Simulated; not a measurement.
# Te: stress in a strained cell

Aim: deform Te (zz strain of -3 %) and compute stress, forces and field gradients with LAPW, PAW and all-electron datasets made for the crystal.

Method: DFT LDA, scalar-relativistic.

## Step 1: The system as given

The structure is trigonal, space group P3_121 (No. 152). Conventional cell: a = 4.458 Å, b = 4.458 Å, c = 5.925 Å, α = 90.00°, β = 90.00°, γ = 120.00°. Around Te (site symmetry 2) lie 2 Te at 2.79 Å.

As a file:

```cif
data_structure
_symmetry_space_group_name_H-M 'P3_121'
_symmetry_Int_Tables_number 152
_cell_length_a 4.4580
_cell_length_b 4.4580
_cell_length_c 5.9250
_cell_angle_alpha 90.000
_cell_angle_beta 90.000
_cell_angle_gamma 120.000
_cell_volume 101.98
loop_
_atom_site_label
_atom_site_type_symbol
_atom_site_symmetry_multiplicity
_atom_site_Wyckoff_symbol
_atom_site_fract_x
_atom_site_fract_y
_atom_site_fract_z
_atom_site_occupancy
Te1 Te 3 a 0.74500 0.00000 0.33333 1
```

The file gives the conventional cell by its symmetry; the runs use the cell typed in the input.

Atoms are numbered in the order of the input: Te1, Te2, Te3.

## Step 2: After the deformation

Space group P3_121 before, P3_121 after.

## Step 3: LAPW, all electrons

input.yaml

```yaml
crystal:
  lattice:
    - [4.4579994587, 0.0, 0.0]
    - [-2.2289997294, 3.8607407813, 0.0]
    - [0.0, 0.0, 5.74725]
  atoms:
    - { symbol: Te, position: [0.745, 0.0, 0.3333333333] }
    - { symbol: Te, position: [0.0, 0.745, 0.6666666667] }
    - { symbol: Te, position: [0.255, 0.255, 0.0] }
kpoints:
  mp_grid: { grid: [9, 9, 6] }
  band_path:
    path:
      - [0.0, 0.0, 0.0]
      - [0.5, 0.0, 0.0]
      - [0.3333333333, 0.3333333333, 0.0]
      - [0.0, 0.0, 0.0]
      - [0.0, 0.0, 0.5]
      - [0.5, 0.0, 0.5]
      - [0.3333333333, 0.3333333333, 0.5]
      - [0.0, 0.0, 0.5]
      - [0.5, 0.0, 0.5]
    npoints: 5
scf:
  occupations: { method: fermi_dirac, width: 0.08 }
hamiltonian:
  xc: lda
  pseudopotentials: { kind: all_electron, lapw: { basis_error: 0.0005 } }
output:
  forces: true
  stress: true
  eigenvalues: true
```

Run with:

```console
$ dft run input.yaml --threads 1 --pin off --max-ram 6144MiB --backend cpu --events-out ev --progress --plain --runs-dir out
```

The log of the run:

```text
LAPW: plane waves up to 8.624 Å⁻¹, error target 5.0e-4 eV per atom; small_component_spin mean_spin; Te in spheres of 1.374 Å, 24 of its electrons in bands, Dirac shells []
Engine: dft
Pseudopotentials: kind: all_electron
Pseudopotential: Te, LAPW, valence charge 24, Koelling and Harmon's equation, gaussian nucleus
Functional definition: SPW92
  exchange = slater_x
  correlation = pw_c
Crystal: 3 atoms, lattice volume = 98.917 Å³
Basis set: ecut = 283.3669990482201 eV, 1035 PW (Γ), exchange–correlation at level 2
Bands: 44, of which v1, the nominal top of the filled ones, is band 36 counted from 1 (35 counted from 0)
Symmetry: 6 space group operations
Space group: P3121 (ITA 152), of the structure as read, at distance tolerance 4.6e-5 Å
k-points: 62 of 486 (time reversal used)
Non-local potential: Te, projectors of the file, none
Initial density: superposition of atomic densities (chi_scale 0.1, normalization cell)
Initial wavefunctions: plane waves of lowest kinetic energy (no species holds an atomic orbital)
Functional: x = slater, c = lda
iter 1 solved again at ethr=1.80e-4 eV; its pass at ethr=1.00e-1 eV (dr2=1.30e-1 eV) is discarded
SCF iter   1: F=—  HF=-554195.241102 eV  |F-HF|=—  |Δ(HF+E_count)|=         —  Δρ=1.32e-2  dr2=1.29e-1  ethr=1.80e-4  ⟨swp⟩=3.0  Hψ=17980  notcnv=0
preconditioner: auto → Resta (q_TF=auto, 2.588 Å⁻¹)  ε∞=3.3  [insulator: Δε(μ)=0.378 eV  Ē_g=10.560 eV  σ=0.080 eV  W_gap=0.79  n_scr=22 (ndim 8)  ℏωp=15.8 eV  f_vac=0.068  D(μ)=0.04/eV (n_scr^D=0)  ε∞_Penn≈3.3]
SCF iter   2: F=—  HF=-554195.200759 eV  |F-HF|=—  |Δ(HF+E_count)|=   4.03e-2  Δρ=7.48e-3  dr2=4.33e-2  ethr=1.80e-4  ⟨swp⟩=2.0  Hψ=7941  notcnv=0
iter 3 solved again at ethr=2.92e-6 eV; its pass at ethr=6.01e-5 eV (dr2=2.10e-3 eV) is discarded
SCF iter   3: F=—  HF=-554195.191101 eV  |F-HF|=—  |Δ(HF+E_count)|=   9.66e-3  Δρ=1.52e-3  dr2=2.10e-3  ethr=2.92e-6  ⟨swp⟩=2.1  Hψ=13501  notcnv=0
SCF iter   4: F=—  HF=-554195.191007 eV  |F-HF|=—  |Δ(HF+E_count)|=         —  Δρ=4.40e-4  dr2=2.35e-4  ethr=2.92e-6  ⟨swp⟩=2.0  Hψ=7948  notcnv=0
the basis was enlarged: its passes take 526.8 KiB over the memory plan, 1 of 1 planned eigensolver slots
SCF iter   5: F=—  HF=-554195.190991 eV  |F-HF|=—  |Δ(HF+E_count)|=   1.67e-5  Δρ=7.95e-5  dr2=9.88e-6  ethr=3.26e-7  ⟨swp⟩=2.0  Hψ=7948  notcnv=0
SCF iter   6: F=—  HF=-554195.190988 eV  |F-HF|=—  |Δ(HF+E_count)|=   2.70e-6  Δρ=3.21e-5  dr2=1.37e-6  ethr=1.37e-8  ⟨swp⟩=2.0  Hψ=7948  notcnv=0
SCF iter   7: F=-554195.190988 eV  HF=-554195.190989 eV  |F-HF|=5.15e-8  |Δ(HF+E_count)|=   6.39e-7  Δρ=6.12e-6  dr2=5.56e-8  ethr=1.91e-9  ⟨swp⟩=2.8  Hψ=8069  notcnv=0
SCF 1 converged in 7 iterations: F = -554195.190988 eV  dr2 = 5.56e-8
NSCF: frozen V_eff on 41 k-points
SCF converged after 7 iterations
Free energy (F): -554195.190988 eV
Harris-Foulkes:  -554195.190989 eV  (|F-HF|=5.15e-8)
Internal energy: -554195.189332 eV  (E = F + TS)
E sigma→0 (E₀):  -554195.190160 eV
Entropy (-TS):   -0.001657 eV (-0.552 meV/atom)
Fermi energy:    11.186568 eV
--- Per-component energies (eV) ---
  E_band       = -3357.732983
  E_kinetic    = 585133.072339
  E_xc         = -13910.345505
  E_electrostatic = -1125417.916166  (all electrons and nuclei)
  E_smearing   = -0.001657  (= −TS)
  E_closure    = 0.000000  (closes the sum)
  E_atoms      = -554183.933423  (free atoms, spherical and without spin; not in F)
  Σ components = -554195.190988   (vs F -554195.190988, Δ=0.00e0)
  Basis errors (estimates in eV, not in F): energy 2.2e-4 per atom: plane waves 2.1e-4 (1.2e-4 summed), levels above the bands 4.6e-36, relativity 4.7e-9, radial functions 1.5e-5, core shells 9.5e-9; eigenvalues (radial functions only) 2.7e-7; not estimated: angular momenta, meshes, grids; target (lapw.basis_error) 5.0e-4; muffin-tin radii Te 1.374 Å
--- Forces (eV/Å), atoms counted from 1 ---
  atom   1  Te    -0.76559780    -0.00000000    -0.00000000
  atom   2  Te     0.38279890    -0.66302714     0.00000000
  atom   3  Te     0.38279890     0.66302714     0.00000000
  max |Σ_I F_I| component: 1.11e-16 eV/Å
--- Stress (GPa, compression-positive) ---
        1.154171       0.000000       0.000000
        0.000000       1.154171      -0.000000
        0.000000      -0.000000       3.485223
  P = ⅓ Tr σ = 1.9312 GPa (19.312 kbar)
--- Band table (eV; the first three rows and the last of 62) ---
  k-point 0: bands = ["-148.3670", "-148.3665", "-148.3665", "-98.6621", "-98.6621", "-98.6571", "-98.6224", "-98.6193", "-98.6193", "-98.4748", "-98.4748", "-98.4747", "-26.3623", "-26.3623", "-26.2859", "-26.2748", "-26.2748", "-26.1771", "-26.1463", "-26.1423", "-26.1423", "-26.1081", "-26.1069", "-26.1069", "-26.1029", "-26.0577", "-26.0577", "-3.1210", "0.4957", "0.4957", "7.5736", "7.9427", "7.9427", "9.1411", "9.1411", "10.2426", "12.1074", "12.1074", "12.6108", "15.8271", "15.8271", "16.6751", "17.4272", "17.4272"]
  k-point 1: bands = ["-148.3670", "-148.3666", "-148.3665", "-98.6629", "-98.6611", "-98.6573", "-98.6223", "-98.6199", "-98.6188", "-98.4748", "-98.4748", "-98.4747", "-26.3786", "-26.3418", "-26.2873", "-26.2824", "-26.2649", "-26.1886", "-26.1462", "-26.1454", "-26.1372", "-26.1091", "-26.1084", "-26.1056", "-26.0956", "-26.0586", "-26.0585", "-3.0113", "-0.5218", "1.5474", "7.4973", "7.6461", "8.2034", "9.1650", "9.2631", "10.1808", "11.9119", "11.9290", "12.3403", "15.6311", "16.4290", "16.6517", "17.1993", "17.2436"]
  k-point 2: bands = ["-148.3669", "-148.3668", "-148.3664", "-98.6634", "-98.6600", "-98.6579", "-98.6219", "-98.6206", "-98.6185", "-98.4748", "-98.4747", "-98.4747", "-26.3889", "-26.3203", "-26.2922", "-26.2872", "-26.2522", "-26.2116", "-26.1481", "-26.1461", "-26.1323", "-26.1119", "-26.1073", "-26.1054", "-26.0824", "-26.0625", "-26.0599", "-2.6844", "-1.4187", "2.4547", "6.9783", "7.8402", "8.2376", "9.3722", "9.4330", "9.9896", "11.6132", "11.6640", "11.8621", "15.1972", "16.2066", "16.6438", "17.6302", "18.0715"]
  k-point 61: bands = ["-148.3669", "-148.3669", "-148.3664", "-98.6636", "-98.6589", "-98.6589", "-98.6213", "-98.6213", "-98.6184", "-98.4748", "-98.4747", "-98.4747", "-26.3913", "-26.2992", "-26.2992", "-26.2855", "-26.2326", "-26.2326", "-26.1491", "-26.1491", "-26.1288", "-26.1177", "-26.1039", "-26.1039", "-26.0838", "-26.0838", "-26.0450", "-1.3084", "-1.3084", "0.9851", "5.4775", "5.7757", "5.7757", "9.8400", "10.9782", "10.9782", "11.2700", "12.6714", "12.6714", "16.6147", "17.4642", "17.4642", "17.7957", "18.4696"]
```

It took 69 s on 1 thread of Intel Xeon Platinum 8488C (Sapphire Rapids), shared host; peak memory 0.56 GiB.

This run gives: pressure 1.93 GPa; gap 0.25 eV, indirect from L–H to H; largest force 0.766 eV/Å.

## Step 4: PAW with frozen cores

input.yaml

```yaml
crystal:
  lattice:
    - [4.4579994587, 0.0, 0.0]
    - [-2.2289997294, 3.8607407813, 0.0]
    - [0.0, 0.0, 5.74725]
  atoms:
    - { symbol: Te, position: [0.745, 0.0, 0.3333333333] }
    - { symbol: Te, position: [0.0, 0.745, 0.6666666667] }
    - { symbol: Te, position: [0.255, 0.255, 0.0] }
kpoints:
  mp_grid: { grid: [9, 9, 6] }
scf:
  occupations: { method: fermi_dirac, width: 0.08 }
hamiltonian:
  xc: lda
  pseudopotentials: { kind: paw }
output:
  forces: true
  stress: true
  eigenvalues: true
  efg: { contact_densities: true }
```

Run with:

```console
$ dft run input.yaml --threads 1 --pin off --max-ram 6144MiB --backend cpu --events-out ev --progress --plain --runs-dir out
```

The log of the run:

```text
Te: output.efg is read without spin–orbit coupling, which moves field gradients at and beside such atoms by some per cent and up to a factor of two; PAW files take it under magnetization.noncollinear and magnetization.spin_orbit
[... 1 set-up line as earlier in the session ...]
Pseudopotentials: kind: paw
Pseudopotential: Te, paw, valence charge 16, recommended cutoff 420 eV (normal)
[... 3 set-up lines as earlier in the session ...]
Crystal: 3 atoms, lattice volume = 98.917 Å³
Basis set: ecut = 420 eV, 1945 PW (Γ)
Bands: 29, of which v1, the nominal top of the filled ones, is band 24 counted from 1 (23 counted from 0)
[... 2 set-up lines as earlier in the session ...]
k-points: 62 of 486 (time reversal used)
Non-local potential: Te, projectors of the file, l = 0: 2, l = 1: 2, l = 2: 2, l = 3: 2
PAW form: soft (Blöchl's): semilocal exchange-correlation on the pseudo side does not see the compensation charge
PAW frozen core: Te, regenerated for the run's functional, and the local potential with it (the file was generated under x = pbe(κ = 0.804, μ = 0.2195149727645171), c = pbe(β = 0.06672455060314922))
PAW one-centre angular grid: Te, 590 points (default); XC on 64 Gauss nodes
Initial density: superposition of atomic densities (neutral atoms: chi_scale 0, normalization atom), corrected by the library's trained network
Initial wavefunctions: pseudopotential atomic-orbital guess
[... 1 set-up line as earlier in the session ...]
SCF iter   1: F=—  HF=-20481.454811 eV  |F-HF|=—  |Δ(HF+E_count)|=         —  Δρ=4.50e-3  dr2=7.27e-3  ethr=1.77e-3  ⟨swp⟩=7.0  Hψ=8487  notcnv=0
preconditioner: auto → Resta (q_TF=auto, 2.419 Å⁻¹)  ε∞=4.2  [insulator: Δε(μ)=0.286 eV  Ē_g=8.917 eV  σ=0.080 eV  W_gap=0.66  n_scr=22 (ndim 8)  ℏωp=15.8 eV  f_vac=0.026  D(μ)=0.06/eV (n_scr^D=0)  ε∞_Penn≈4.2]
SCF iter   2: F=—  HF=-20481.451523 eV  |F-HF|=—  |Δ(HF+E_count)|=   3.29e-3  Δρ=2.35e-3  dr2=2.33e-3  ethr=1.51e-5  ⟨swp⟩=2.5  Hψ=3338  notcnv=0
SCF iter   3: F=—  HF=-20481.450868 eV  |F-HF|=—  |Δ(HF+E_count)|=   6.55e-4  Δρ=2.65e-4  dr2=7.14e-5  ethr=4.86e-6  ⟨swp⟩=2.9  Hψ=3407  notcnv=0
SCF iter   4: F=—  HF=-20481.450860 eV  |F-HF|=—  |Δ(HF+E_count)|=   7.57e-6  Δρ=8.12e-5  dr2=5.15e-6  ethr=1.49e-7  ⟨swp⟩=2.0  Hψ=3286  notcnv=0
SCF iter   5: F=—  HF=-20481.450860 eV  |F-HF|=—  |Δ(HF+E_count)|=   1.68e-7  Δρ=2.34e-5  dr2=6.28e-7  ethr=1.07e-8  ⟨swp⟩=2.0  Hψ=3282  notcnv=0
SCF iter   6: F=-20481.450860 eV  HF=-20481.450860 eV  |F-HF|=3.78e-9  |Δ(HF+E_count)|=   2.34e-7  Δρ=5.84e-6  dr2=4.24e-8  ethr=2.08e-10  ⟨swp⟩=6.9  Hψ=7641  notcnv=0
SCF 1 converged in 6 iterations: F = -20481.450860 eV  dr2 = 4.24e-8
SCF converged after 6 iterations
Free energy (F): -20481.450860 eV
Harris-Foulkes:  -20481.450860 eV  (|F-HF|=3.78e-9)
Internal energy: -20481.449178 eV  (E = F + TS)
E sigma→0 (E₀):  -20481.450019 eV
Entropy (-TS):   -0.001682 eV (-0.561 meV/atom)
Fermi energy:    9.116372 eV
--- Per-component energies (eV) ---
  E_band       = -792.983533
  E_kinetic    = 546.606309
  E_local      = -3840.012761  (includes V_loc(G=0)·N_el)
  E_nonlocal   = -914.346254
  E_hartree    = 2438.267712
  E_xc         = -372.355646
  E_vxc        = -315.491250  (∫ρ·V_xc dr)
  E_paw        = -13529.284464  (= ΣΔE_a)
  E_vpaw       = -1146.276860  (= ΣTr[D̂ρ^β])
  E_aug_tail   = -0.000621  (compensation charges beyond the density's cutoff)
  E_ewald      = -4812.359437
  E_core_change = 2.035984  (= ΣΔE_core)
  E_smearing   = -0.001682  (= −TS)
  E_closure    = 0.000000  (closes the sum)
  Σ components = -20481.450860   (vs F -20481.450860, Δ=0.00e0)
--- Forces (eV/Å), atoms counted from 1 ---
  atom   1  Te    -0.76611256    -0.00000000     0.00000000
  atom   2  Te     0.38305628    -0.66347294    -0.00000000
  atom   3  Te     0.38305628     0.66347294     0.00000000
  max |Σ_I F_I| component: 1.11e-16 eV/Å
--- Stress (GPa, compression-positive) ---
        1.132728       0.000000       0.000000
        0.000000       1.132728      -0.000000
        0.000000      -0.000000       3.461097
  P = ⅓ Tr σ = 1.9089 GPa (19.089 kbar)
--- PAW observables at the nuclei: V_zz in 10²¹ V/m², potentials from the cell's mean, atoms counted from 1 ---
  atom   1  Te V_zz =   -57.944718   η = 0.3439   by run symmetry: allowed
            electrostatic potential = -8647.432255 V   contact ρ = 1463005.037835 e/Å³
  atom   2  Te V_zz =   -57.944718   η = 0.3439   by run symmetry: allowed
            electrostatic potential = -8647.432255 V   contact ρ = 1463005.037817 e/Å³
  atom   3  Te V_zz =   -57.944718   η = 0.3439   by run symmetry: allowed
            electrostatic potential = -8647.432255 V   contact ρ = 1463005.037817 e/Å³
--- Band table (eV; the first three rows and the last of 62) ---
  k-point 0: bands = ["-28.4664", "-28.4664", "-28.3904", "-28.3798", "-28.3798", "-28.2825", "-28.2330", "-28.2281", "-28.2281", "-28.1889", "-28.1883", "-28.1883", "-28.1791", "-28.1344", "-28.1344", "-5.1923", "-1.5764", "-1.5764", "5.5019", "5.8694", "5.8694", "7.0753", "7.0753", "8.1776", "10.0345", "10.0345", "10.5362", "13.7570", "13.7570"]
  k-point 1: bands = ["-28.4832", "-28.4455", "-28.3917", "-28.3873", "-28.3696", "-28.2923", "-28.2326", "-28.2320", "-28.2233", "-28.1904", "-28.1889", "-28.1870", "-28.1731", "-28.1361", "-28.1346", "-5.0825", "-2.5937", "-0.5247", "5.4234", "5.5744", "6.1308", "7.0987", "7.1976", "8.1157", "9.8391", "9.8566", "10.2661", "13.5614", "14.3582"]
  k-point 2: bands = ["-28.4938", "-28.4241", "-28.3966", "-28.3922", "-28.3561", "-28.3141", "-28.2340", "-28.2331", "-28.2189", "-28.1928", "-28.1881", "-28.1867", "-28.1610", "-28.1408", "-28.1354", "-4.7559", "-3.4904", "0.3828", "4.9039", "5.7685", "6.1656", "7.3057", "7.3677", "7.9242", "9.5406", "9.5922", "9.7885", "13.1277", "14.1378"]
  k-point 61: bands = ["-28.4964", "-28.4037", "-28.4037", "-28.3906", "-28.3358", "-28.3358", "-28.2354", "-28.2354", "-28.2157", "-28.1982", "-28.1850", "-28.1850", "-28.1619", "-28.1619", "-28.1204", "-3.3807", "-3.3807", "-1.0854", "3.4056", "3.7062", "3.7062", "7.7714", "8.9099", "8.9099", "9.1976", "10.5973", "10.5973", "14.5456", "15.3948"]
```

Run time: 9.3 s. Hardware: 1 thread of Intel Xeon Platinum 8488C (Sapphire Rapids), shared host; peak memory 0.44 GiB.

Result: pressure 1.91 GPa; gap on the k mesh 0.29 eV; largest force 0.766 eV/Å; Vzz Te1 -57.9 (η = 0.34) (10²¹ V/m²).

[end of part 1 of 2]
